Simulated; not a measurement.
# CdTe: symmetry broken, then relaxed, part 3 of 3

This session takes CdTe and sets out to disturb the structure and relax it again.

DFT r2SCAN, scalar-relativistic, plane waves, PAW. Earlier steps stand in the parts before.

## (8) Relaxing from there

The COD entry's cell or inner coordinates are ideal or old and differ from later refinements, so a difference from it is no clean test against experiment.

Contents of input.yaml:

```yaml
crystal:
  lattice:
    - [0.0083188919, 3.2681325004, 3.3307107609]
    - [3.2062097038, 0.0459133214, 3.2931163314]
    - [3.251306969, 3.2756353361, 0.0008160562]
  atoms:
    - { symbol: Cd, position: [0.0064063931, -0.0002476351, 0.0012001666] }
    - { symbol: Te, position: [0.7435936069, 0.7502476351, 0.7487998334] }
basis:
  ecutwfc: 500
kpoints:
  mp_grid: { grid: [8, 8, 8] }
hamiltonian:
  xc: r2scan
scf:
  occupations: { method: gaussian, width: 0.05 }
output:
  forces: true
  stress: true
  eigenvalues: true
  write_density: true
  write_potential: true
  elf: true
  volumetric_format: npy
relax:
  adjacent_minimum: "off"
  f_tol: 0.01
  max_steps: 80
  cell: { stress_tol: 0.1 }
```

Launch:

```
> dft run input.yaml --threads 2 --pin off --max-ram 5120MiB --backend cpu --events-out ev --progress --plain --runs-dir out
```

What it wrote:

```text
Warning: RAYON_NUM_THREADS=2 ignored (pool sized by the plan → 2); use --threads N
Engine: dft, x86_64-unknown-linux-gnu
Pseudopotentials: kind: paw
Pseudopotential: Cd, paw, valence charge 20, recommended cutoff 500 eV (meta_gga), Cd.paw
Pseudopotential: Te, paw, valence charge 16, recommended cutoff 500 eV (meta_gga), Te.paw
Functional definition: r2SCAN
  parameter k0 = 0.174
  parameter k1 = 0.065
  parameter a1 = 4.9479
  exchange = r2scan_x(k0 = k0, k1 = k1, a1 = a1)
  correlation = r2scan_c
Crystal: 2 atoms, lattice volume = 69.377 Å³
Basis set: ecut = 500 eV, 1781 PW (Γ), exchange–correlation on 144×144×144 points (64 copies of the dense FFT grid, shifted against one another)
Bands: 22, of which v1, the nominal top of the filled ones, is band 18 counted from 1 (17 counted from 0)
Symmetry: 1 space group operations
Space group: P1 (ITA 1), of the structure as read, at distance tolerance 4.1e-5 Å
k-points: 260 of 512 (time reversal used)
Non-local potential: Cd, projectors of the file, l = 0: 3, l = 1: 2, l = 2: 2, l = 3: 1
Non-local potential: Te, projectors of the file, l = 0: 2, l = 1: 2, l = 2: 2, l = 3: 2
PAW form: soft (Blöchl's): semilocal exchange-correlation on the pseudo side does not see the compensation charge
PAW frozen core: Cd, regenerated for the run's functional (the file was generated under x = pbe(κ = 0.804, μ = 0.2195149727645171), c = pbe(β = 0.06672455060314922))
PAW frozen core: Te, regenerated for the run's functional (the file was generated under x = pbe(κ = 0.804, μ = 0.2195149727645171), c = pbe(β = 0.06672455060314922))
PAW one-centre angular grid: Cd, 590 points (default); XC on 160 Gauss nodes
PAW one-centre angular grid: Te, 590 points (default); XC on 160 Gauss nodes
Initial density: superposition of atomic densities (neutral atoms: chi_scale 0, normalization atom), corrected by the library's trained network
Initial wavefunctions: pseudopotential atomic-orbital guess
Functional: x = r2scan, c = r2scan; τ floored in thin density (d = 2e-4 eV/Å³)
SCF iter   1: F=—  HF=-15264.115822 eV  |F-HF|=—  |Δ(HF+E_count)|=         —  Δρ=4.41e-3  dr2=8.45e-3  dr2_τ=1.07e-2  ethr=1.77e-3  ⟨swp⟩=6.0  Hψ=27372  notcnv=0
preconditioner: auto → none  [insulator: Δε(μ)=1.117 eV  Ē_g=11.994 eV  σ=0.050 eV  W_gap=1.00  n_scr=14 (ndim 8)  ℏωp=18.9 eV  f_vac=0.196  D(μ)=0.00/eV (n_scr^D=0)  ε∞_Penn≈3.5]
SCF iter   2: F=—  HF=-15264.121832 eV  |F-HF|=—  |Δ(HF+E_count)|=   6.01e-3  Δρ=2.25e-3  dr2=1.49e-3  dr2_τ=3.33e-4  ethr=2.35e-5  ⟨swp⟩=2.9  Hψ=13586  notcnv=0
SCF iter   3: F=—  HF=-15264.122407 eV  |F-HF|=—  |Δ(HF+E_count)|=   5.76e-4  Δρ=1.05e-3  dr2=3.61e-4  dr2_τ=4.57e-5  ethr=4.13e-6  ⟨swp⟩=2.0  Hψ=7780  notcnv=0
SCF iter   4: F=—  HF=-15264.122599 eV  |F-HF|=—  |Δ(HF+E_count)|=   1.92e-4  Δρ=1.05e-4  dr2=6.50e-6  dr2_τ=4.24e-7  ethr=1.00e-6  ⟨swp⟩=2.0  Hψ=10400  notcnv=0
SCF iter   5: F=—  HF=-15264.122568 eV  |F-HF|=—  |Δ(HF+E_count)|=   3.08e-5  Δρ=2.67e-5  dr2=2.13e-7  dr2_τ=1.82e-8  ethr=1.80e-8  ⟨swp⟩=2.3  Hψ=9975  notcnv=0
SCF iter   6: F=-15264.122568 eV  HF=-15264.122568 eV  |F-HF|=5.33e-9  |Δ(HF+E_count)|=   2.07e-7  Δρ=5.62e-6  dr2=8.02e-9  dr2_τ=1.18e-9  ethr=2.78e-10  ⟨swp⟩=11.1  Hψ=41193  notcnv=0
SCF 1 converged in 6 iterations: F = -15264.122568 eV  dr2 = 8.02e-9
relax step   1: F+E_penalty+E_count = -15264.12256850 eV  Δ(F+E_penalty+E_count) = +0.000e0 eV  max|allowed force component| = 2.681e-1 eV/Å  Δτ_max = 0.0000 Å  P = +0.766 GPa  Ω = 69.377 Å³  (6 SCF iters, dr2 threshold 1.00e-7 eV, accepted)
Crystal: 2 atoms, lattice volume = 70.960 Å³
Basis set: ecut = 500 eV, 1819 PW (Γ), exchange–correlation on 144×144×144 points (64 copies of the dense FFT grid, shifted against one another)
Initial density: handed on by an earlier stage of this run
Initial wavefunctions: those handed on with the density
iter 1 solved again at ethr=3.08e-5 eV; its pass at ethr=3.10e-3 eV (dr2=1.11e-2 eV) is discarded
SCF iter   1: F=—  HF=-15263.958251 eV  |F-HF|=—  |Δ(HF+E_count)|=         —  Δρ=4.17e-3  dr2=1.14e-2  dr2_τ=3.45e-1  ethr=3.08e-5  ⟨swp⟩=1.9  Hψ=33356  notcnv=0
preconditioner: auto → none  [insulator: Δε(μ)=1.141 eV  Ē_g=11.843 eV  σ=0.050 eV  W_gap=1.00  n_scr=14 (ndim 8)  ℏωp=18.7 eV  f_vac=0.200  D(μ)=0.00/eV (n_scr^D=0)  ε∞_Penn≈3.5]
SCF iter   2: F=—  HF=-15264.136798 eV  |F-HF|=—  |Δ(HF+E_count)|=   1.79e-1  Δρ=1.62e-3  dr2=2.12e-3  dr2_τ=3.30e-4  ethr=3.08e-5  ⟨swp⟩=3.0  Hψ=12558  notcnv=0
SCF iter   3: F=—  HF=-15264.136489 eV  |F-HF|=—  |Δ(HF+E_count)|=   3.09e-4  Δρ=9.07e-4  dr2=4.24e-4  dr2_τ=2.55e-5  ethr=5.88e-6  ⟨swp⟩=2.1  Hψ=7159  notcnv=0
SCF iter   4: F=—  HF=-15264.136676 eV  |F-HF|=—  |Δ(HF+E_count)|=   1.87e-4  Δρ=2.57e-4  dr2=3.79e-5  dr2_τ=2.87e-6  ethr=1.18e-6  ⟨swp⟩=2.0  Hψ=10400  notcnv=0
SCF iter   5: F=—  HF=-15264.136653 eV  |F-HF|=—  |Δ(HF+E_count)|=   2.30e-5  Δρ=1.13e-4  dr2=6.27e-6  dr2_τ=2.56e-7  ethr=1.05e-7  ⟨swp⟩=2.0  Hψ=10140  notcnv=0
SCF iter   6: F=—  HF=-15264.136651 eV  |F-HF|=—  |Δ(HF+E_count)|=   1.56e-6  Δρ=3.44e-5  dr2=7.52e-7  dr2_τ=1.48e-8  ethr=1.74e-8  ⟨swp⟩=2.0  Hψ=7808  notcnv=0
SCF iter   7: F=-15264.136651 eV  HF=-15264.136651 eV  |F-HF|=1.80e-8  |Δ(HF+E_count)|=   9.87e-8  Δρ=8.14e-6  dr2=4.75e-8  dr2_τ=1.79e-9  ethr=5.56e-10  ⟨swp⟩=10.6  Hψ=41817  notcnv=0
SCF 2 converged in 7 iterations: F = -15264.136651 eV  dr2 = 4.75e-8
relax step   2: F+E_penalty+E_count = -15264.13665112 eV  Δ(F+E_penalty+E_count) = -1.408e-2 eV  max|allowed force component| = 1.131e-1 eV/Å  Δτ_max = 0.0461 Å  P = -0.250 GPa  Ω = 70.960 Å³  energy of the carried Pulay correction = -3.586e-4 eV  (7 SCF iters, dr2 threshold 2.00e-7 eV, accepted)
Crystal: 2 atoms, lattice volume = 70.582 Å³
Basis set: ecut = 500 eV, 1809 PW (Γ), exchange–correlation on 144×144×144 points (64 copies of the dense FFT grid, shifted against one another)
iter 1 solved again at ethr=2.82e-6 eV; its pass at ethr=3.10e-3 eV (dr2=1.02e-3 eV) is discarded
SCF iter   1: F=—  HF=-15264.118452 eV  |F-HF|=—  |Δ(HF+E_count)|=         —  Δρ=1.32e-3  dr2=1.16e-3  dr2_τ=3.71e-2  ethr=2.82e-6  ⟨swp⟩=2.1  Hψ=32617  notcnv=0
preconditioner: auto → none  [insulator: Δε(μ)=1.124 eV  Ē_g=11.882 eV  σ=0.050 eV  W_gap=1.00  n_scr=14 (ndim 8)  ℏωp=18.8 eV  f_vac=0.198  D(μ)=0.00/eV (n_scr^D=0)  ε∞_Penn≈3.5]
SCF iter   2: F=—  HF=-15264.139649 eV  |F-HF|=—  |Δ(HF+E_count)|=   2.12e-2  Δρ=5.11e-4  dr2=2.37e-4  dr2_τ=3.40e-5  ethr=2.82e-6  ⟨swp⟩=2.5  Hψ=11572  notcnv=0
SCF iter   3: F=—  HF=-15264.139634 eV  |F-HF|=—  |Δ(HF+E_count)|=   1.48e-5  Δρ=3.14e-4  dr2=5.21e-5  dr2_τ=3.33e-6  ethr=6.60e-7  ⟨swp⟩=2.5  Hψ=7733  notcnv=0
SCF iter   4: F=—  HF=-15264.139647 eV  |F-HF|=—  |Δ(HF+E_count)|=   1.27e-5  Δρ=6.49e-5  dr2=1.68e-6  dr2_τ=2.24e-7  ethr=1.45e-7  ⟨swp⟩=2.0  Hψ=10400  notcnv=0
SCF iter   5: F=—  HF=-15264.139647 eV  |F-HF|=—  |Δ(HF+E_count)|=   2.34e-7  Δρ=2.60e-5  dr2=5.13e-7  dr2_τ=1.27e-8  ethr=5.56e-10  ⟨swp⟩=12.0  Hψ=50268  notcnv=0
SCF iter   6: F=-15264.139647 eV  HF=-15264.139647 eV  |F-HF|=2.88e-8  |Δ(HF+E_count)|=   1.20e-7  Δρ=1.10e-5  dr2=6.82e-8  dr2_τ=1.45e-9  ethr=5.56e-10  ⟨swp⟩=9.4  Hψ=37872  notcnv=0
SCF 3 converged in 6 iterations: F = -15264.139647 eV  dr2 = 6.82e-8
relax step   3: F+E_penalty+E_count = -15264.13964651 eV  Δ(F+E_penalty+E_count) = -2.995e-3 eV  max|allowed force component| = 7.490e-3 eV/Å  Δτ_max = 0.0155 Å  P = -0.053 GPa  Ω = 70.582 Å³  energy of the carried Pulay correction = -2.737e-4 eV  (6 SCF iters, dr2 threshold 2.00e-7 eV, accepted)
Crystal: 2 atoms, lattice volume = 70.494 Å³
Basis set: ecut = 500 eV, 1807 PW (Γ), exchange–correlation on 144×144×144 points (64 copies of the dense FFT grid, shifted against one another)
iter 1 solved again at ethr=8.04e-8 eV; its pass at ethr=3.10e-3 eV (dr2=2.89e-5 eV) is discarded
SCF iter   1: F=—  HF=-15264.138276 eV  |F-HF|=—  |Δ(HF+E_count)|=         —  Δρ=2.60e-4  dr2=3.31e-5  dr2_τ=1.69e-3  ethr=8.04e-8  ⟨swp⟩=3.0  Hψ=36023  notcnv=0
preconditioner: auto → none  [insulator: Δε(μ)=1.155 eV  Ē_g=11.885 eV  σ=0.050 eV  W_gap=1.00  n_scr=14 (ndim 8)  ℏωp=18.8 eV  f_vac=0.198  D(μ)=0.00/eV (n_scr^D=0)  ε∞_Penn≈3.5]
SCF iter   2: F=—  HF=-15264.139911 eV  |F-HF|=—  |Δ(HF+E_count)|=   1.64e-3  Δρ=1.56e-4  dr2=1.86e-5  dr2_τ=1.16e-6  ethr=8.04e-8  ⟨swp⟩=3.0  Hψ=11078  notcnv=0
SCF iter   3: F=—  HF=-15264.139917 eV  |F-HF|=—  |Δ(HF+E_count)|=   5.93e-6  Δρ=7.91e-5  dr2=3.45e-6  dr2_τ=2.87e-7  ethr=5.18e-8  ⟨swp⟩=2.3  Hψ=7600  notcnv=0
SCF iter   4: F=—  HF=-15264.139920 eV  |F-HF|=—  |Δ(HF+E_count)|=   3.29e-6  Δρ=1.20e-5  dr2=7.51e-8  dr2_τ=1.00e-8  ethr=9.60e-9  ⟨swp⟩=2.0  Hψ=8060  notcnv=0
SCF iter   5: F=-15264.139920 eV  HF=-15264.139920 eV  |F-HF|=5.35e-9  |Δ(HF+E_count)|=   1.05e-8  Δρ=3.83e-6  dr2=1.14e-8  dr2_τ=4.86e-10  ethr=1.96e-10  ⟨swp⟩=10.2  Hψ=40152  notcnv=0
SCF 4 converged in 5 iterations: F = -15264.139920 eV  dr2 = 1.14e-8
relax step   4: F+E_penalty+E_count = -15264.13992020 eV  Δ(F+E_penalty+E_count) = -2.737e-4 eV  max|allowed force component| = 1.461e-4 eV/Å  Δτ_max = 0.0018 Å  P = -0.001 GPa  Ω = 70.494 Å³  energy of the carried Pulay correction = -2.538e-4 eV  (5 SCF iters, dr2 threshold 7.05e-8 eV, accepted)
Initial wavefunctions: pseudopotential atomic-orbital guess (no wavefunctions were taken with the density)
iter 1 solved again at ethr=7.43e-8 eV; its pass at ethr=3.10e-3 eV (dr2=2.67e-5 eV) is discarded
SCF iter   1: F=—  HF=-15264.140230 eV  |F-HF|=—  |Δ(HF+E_count)|=         —  Δρ=3.77e-5  dr2=1.24e-7  dr2_τ=1.89e-6  ethr=7.43e-8  ⟨swp⟩=4.0  Hψ=42976  notcnv=0
preconditioner: auto → none  [insulator: Δε(μ)=1.162 eV  Ē_g=11.885 eV  σ=0.050 eV  W_gap=1.00  n_scr=14 (ndim 8)  ℏωp=18.8 eV  f_vac=0.198  D(μ)=0.00/eV (n_scr^D=0)  ε∞_Penn≈3.5]
SCF iter   2: F=—  HF=-15264.140226 eV  |F-HF|=—  |Δ(HF+E_count)|=   3.99e-6  Δρ=1.84e-5  dr2=2.71e-8  dr2_τ=4.86e-8  ethr=3.44e-10  ⟨swp⟩=2.5  Hψ=10576  notcnv=0
SCF iter   3: F=—  HF=-15264.140226 eV  |F-HF|=—  |Δ(HF+E_count)|=   2.11e-7  Δρ=2.73e-6  dr2=3.99e-9  dr2_τ=6.01e-10  ethr=7.53e-11  ⟨swp⟩=2.0  Hψ=10400  notcnv=0
SCF iter   4: F=—  HF=-15264.140226 eV  |F-HF|=—  |Δ(HF+E_count)|=  7.75e-10  Δρ=7.59e-7  dr2=1.01e-10  dr2_τ=1.04e-10  ethr=1.11e-11  ⟨swp⟩=3.0  Hψ=10400  notcnv=0
SCF iter   5: F=-15264.140226 eV  HF=-15264.140226 eV  |F-HF|=2.91e-11  |Δ(HF+E_count)|=  4.13e-10  Δρ=2.12e-7  dr2=1.04e-11  dr2_τ=6.05e-12  ethr=1.00e-12  ⟨swp⟩=7.0  Hψ=26286  notcnv=0
SCF 5 converged in 5 iterations: F = -15264.140226 eV  dr2 = 1.04e-11
relax step   5: F+E_penalty+E_count = -15264.14022593 eV  Δ(F+E_penalty+E_count) = -3.057e-4 eV  max|allowed force component| = 1.064e-4 eV/Å  Δτ_max = 0.0000 Å  P = +0.003 GPa  Ω = 70.494 Å³  stress off target by 2.36e-2 GPa  SCF on the basis re-selected at this cell (its energy is not comparable with the rows above)  (5 SCF iters)
basis re-selected at this cell: Δ(F+E_penalty+E_count) = -3.057e-4 eV, ΔP = +0.004 GPa vs the last step (what re-selecting the basis moved, of the pressure what is left beyond the Pulay correction that the steps carried, after the strain that the cell walked since its last selection, with what the two solves' SCF thresholds leave and, on support functions, any second-order correction that the steps lacked; it is no measure of the basis error at this ecutwfc). This SCF's stress stands 2.36e-2 GPa from its target on what of the cell is left free (relax.cell.stress_tol is 1.00e-1 GPa) and its largest allowed force component is 1.06e-4 eV/Å (relax.f_tol is 1.00e-2 eV/Å): within both
SCF converged after 5 iterations
Free energy (F): -15264.140226 eV
Harris-Foulkes:  -15264.140226 eV  (|F-HF|=2.91e-11)
Internal energy: -15264.140226 eV  (E = F + TS)
E sigma→0 (E₀):  -15264.140226 eV
Fermi energy:    7.303443 eV
--- Per-component energies (eV) ---
  E_band       = -841.665375
  E_kinetic    = 685.245004
  E_local      = -5498.100938  (includes V_loc(G=0)·N_el)
  E_nonlocal   = -275.677158
  E_hartree    = 2766.704331
  E_xc         = -283.212386
  E_vxc        = -357.268871  (∫ρ·V_xc dr)
  E_paw        = -8793.010946  (= ΣΔE_a)
  E_vpaw       = -953.495403  (= ΣTr[D̂ρ^β])
  E_aug_tail   = -0.000032  (compensation charges beyond the density's cutoff)
  E_vtau       = 24.223366  (kinetic-family band-sum trace: ∫τ·v_τ [+ j·A + Jᵃ·Aᵃ] dr)
  E_ewald      = -3865.808184
  E_core_change = -0.279915  (= ΣΔE_core)
  E_smearing   = -0.000000  (= −TS)
  E_closure    = -0.000000  (closes the sum)
  Σ components = -15264.140226   (vs F -15264.140226, Δ=0.00e0)
--- Forces (eV/Å), atoms counted from 1 ---
  atom   1  Cd     0.00010662    -0.00008806     0.00003923
  atom   2  Te    -0.00010624     0.00008781    -0.00003866
  max |Σ_I F_I| component: 5.66e-7 eV/Å
--- Stress (GPa, compression-positive) ---
        0.022260      -0.003864       0.003648
       -0.003864       0.007226      -0.001944
        0.003648      -0.001944      -0.020022
  P = ⅓ Tr σ = 0.0032 GPa (0.032 kbar)
--- Band table (eV; the first three rows and the last of 260) ---
  k-point 0: bands = ["-98.1429", "-58.2952", "-58.2951", "-58.2948", "-29.9729", "-29.9728", "-29.9725", "-29.9629", "-29.9624", "-4.5978", "-1.7598", "-1.7594", "-1.7592", "-1.5069", "-1.5067", "6.7139", "6.7192", "6.7223", "7.8841", "11.7942", "11.7952", "11.7971"]
  k-point 1: bands = ["-98.1428", "-58.2952", "-58.2951", "-58.2948", "-29.9729", "-29.9727", "-29.9724", "-29.9629", "-29.9624", "-4.5424", "-1.7491", "-1.7487", "-1.7113", "-1.5076", "-1.5074", "5.5980", "6.5874", "6.5941", "8.6923", "11.7285", "12.0014", "12.0034"]
  k-point 2: bands = ["-98.1428", "-58.2952", "-58.2951", "-58.2948", "-29.9729", "-29.9726", "-29.9724", "-29.9628", "-29.9624", "-4.4090", "-1.7256", "-1.7251", "-1.5543", "-1.5069", "-1.5068", "4.1088", "6.3114", "6.3202", "9.0818", "12.3244", "12.3312", "12.4328"]
  k-point 259: bands = ["-98.1428", "-58.2953", "-58.2951", "-58.2948", "-29.9729", "-29.9725", "-29.9722", "-29.9628", "-29.9623", "-4.2250", "-1.6986", "-1.6980", "-1.4987", "-1.4983", "-1.1558", "2.4396", "5.9780", "5.9890", "8.9223", "12.3364", "12.3497", "14.0844"]
--- Relaxed structure (4 steps of the walk, 4 accepted, 1 SCFs on fresh bases) ---
  F+E_penalty+E_count = -15264.14022593 eV   max|allowed force component| = 1.064e-4 eV/Å   (the final SCF, on the basis selected at the relaxed cell)
  cell:  # Å, volume = 70.4936 Å³
    - [1.2526713707800008e-5, 3.278141890924747, 3.2834287264595186]
    - [3.2747153987447484, 0.0005128024139863102, 3.2828865016787496]
    - [3.2753356724263196, 3.278307413003101, -0.00014187989978636827]
  atoms:
    - { symbol: Cd, position: [1.397949917181351e-5, -5.505823399132901e-5, 2.841124046530037e-5] }
    - { symbol: Te, position: [0.7499860205008283, 0.7500550582339912, 0.7499715887595347] }
```

Run time: 3.1 min. Hardware: 2 threads of Oxide Virtual Turin-like (Zen 5), shared host; peak memory 0.99 GiB.

The steps of the relaxation:

```csv
step,energy from step 1 (eV/cell),largest force component (eV/Å),pressure (GPa),volume (Å³)
1,0.0000,0.2681,0.77,69.38
2,-0.0141,0.1131,-0.25,70.96
3,-0.0171,0.0075,-0.05,70.58
4,-0.0174,0.0001,0.00,70.49
5,-0.0177,0.0001,0.00,70.49
```

Step 1 is the start. Step 5 repeats the geometry before it on a plane-wave basis chosen anew for that cell, so its energy need not be comparable with the rows above.

|  | before | after | change |
| --- | --- | --- | --- |
| a (Å) | 4.666 | 4.640 | -0.6 % |
| b (Å) | 4.596 | 4.637 | +0.9 % |
| c (Å) | 4.615 | 4.634 | +0.4 % |
| α (°) | 60.09 | 60.05 | -0.1 % |
| β (°) | 60.10 | 60.01 | -0.1 % |
| γ (°) | 58.69 | 59.93 | +2.1 % |
| volume (Å³/atom) | 34.69 | 35.25 | +1.6 % |
| shortest distance (Å) | 2.783 | 2.839 | +2.0 % |
| space group (0.01 Å) | P1 | F222 | changed |

The maps below are laid out on this run's own conventional cell (a, b, c = 6.550, 6.556, 6.566 Å).

Density in a lattice plane of the grid's cell (edges 6.55 and 6.57 Å, at 0.000 of the third edge), which holds Cd.

Ten even steps from ' ' (0.01 e/Å³) to '@' (26.50 e/Å³):
```
**==..                                      ..==
....                                          ..
                                                
                                                
                                                
                                                
                                                
                      ......                    
                    ..==**==..                  
                    ::##@@##::                  
                    ..==**==..                  
                      ......                    
                                                
                                                
                                                
                                                
                                                
....                                          ..
**==..                                      ..==
@@##::                                      ::##
```
Columns run along the first of these edges and rows up along the second, over one cell in 24 and 20 even steps from the bottom left corner. Atoms in the plane (fractional): Cd at (1.00, 1.00), Cd at (0.50, 0.50).

ELF in the same plane.

Values, 12 rows by 12 columns:
```
0.55 0.39 0.16 0.19 0.12 0.03 0.01 0.03 0.12 0.19 0.16 0.39
0.20 0.16 0.28 0.45 0.37 0.12 0.04 0.12 0.36 0.45 0.28 0.16
0.11 0.19 0.45 0.56 0.45 0.19 0.11 0.19 0.45 0.56 0.45 0.19
0.04 0.12 0.36 0.45 0.28 0.16 0.20 0.16 0.28 0.45 0.36 0.12
0.01 0.03 0.12 0.19 0.16 0.39 0.55 0.39 0.16 0.19 0.12 0.03
0.01 0.01 0.04 0.11 0.20 0.56 0.92 0.56 0.20 0.11 0.04 0.01
0.01 0.03 0.12 0.19 0.16 0.39 0.55 0.39 0.16 0.19 0.12 0.03
0.04 0.12 0.36 0.45 0.28 0.16 0.20 0.16 0.28 0.45 0.37 0.12
0.11 0.19 0.45 0.56 0.45 0.19 0.11 0.19 0.45 0.56 0.45 0.19
0.20 0.16 0.28 0.45 0.36 0.12 0.04 0.12 0.36 0.45 0.28 0.16
0.55 0.39 0.16 0.19 0.12 0.03 0.01 0.03 0.12 0.19 0.16 0.39
0.92 0.56 0.20 0.11 0.04 0.01 0.01 0.01 0.04 0.11 0.20 0.56
```
Columns run along the first of these edges and rows up along the second, over one cell in 12 and 12 even steps from the bottom left corner. Atoms in the plane (fractional): Cd at (1.00, 1.00), Cd at (0.50, 0.50).

Both are smooth fields of the valence electrons: close to the nuclei they are not physical.

The highest ELF values outside the cores: 0.70 on the Te–Cd line, 1.3 Å from Te; 0.70 beside Te, off the lines to its neighbours, 1.3 Å from Te.

## (9) Summary of results

This closing draws on all 3 parts. 

```
                                                                         quantity                                      value
                  cost of the disturbance (symmetry broken, then relaxed, step 6)                               8.8 meV/atom
end of the relaxation, from the reference (symmetry broken, then relaxed, step 6)                              +0.0 meV/atom
                        final space group (symmetry broken, then relaxed, step 6)  F-43m (tolerance 0.05 Å; reference F-43m)
                            volume change (symmetry broken, then relaxed, step 6)                                    +0.08 %
```

What this shows: Symmetry broken, then relaxed, step 3: this part did not finish, so it gives no result. Symmetry broken, then relaxed, step 6: the relaxation returns to the undisturbed structure, within 1.5 meV/atom: a sign of a true local minimum against this disturbance. Spin-orbit coupling is left out, which matters for the bands of Te.
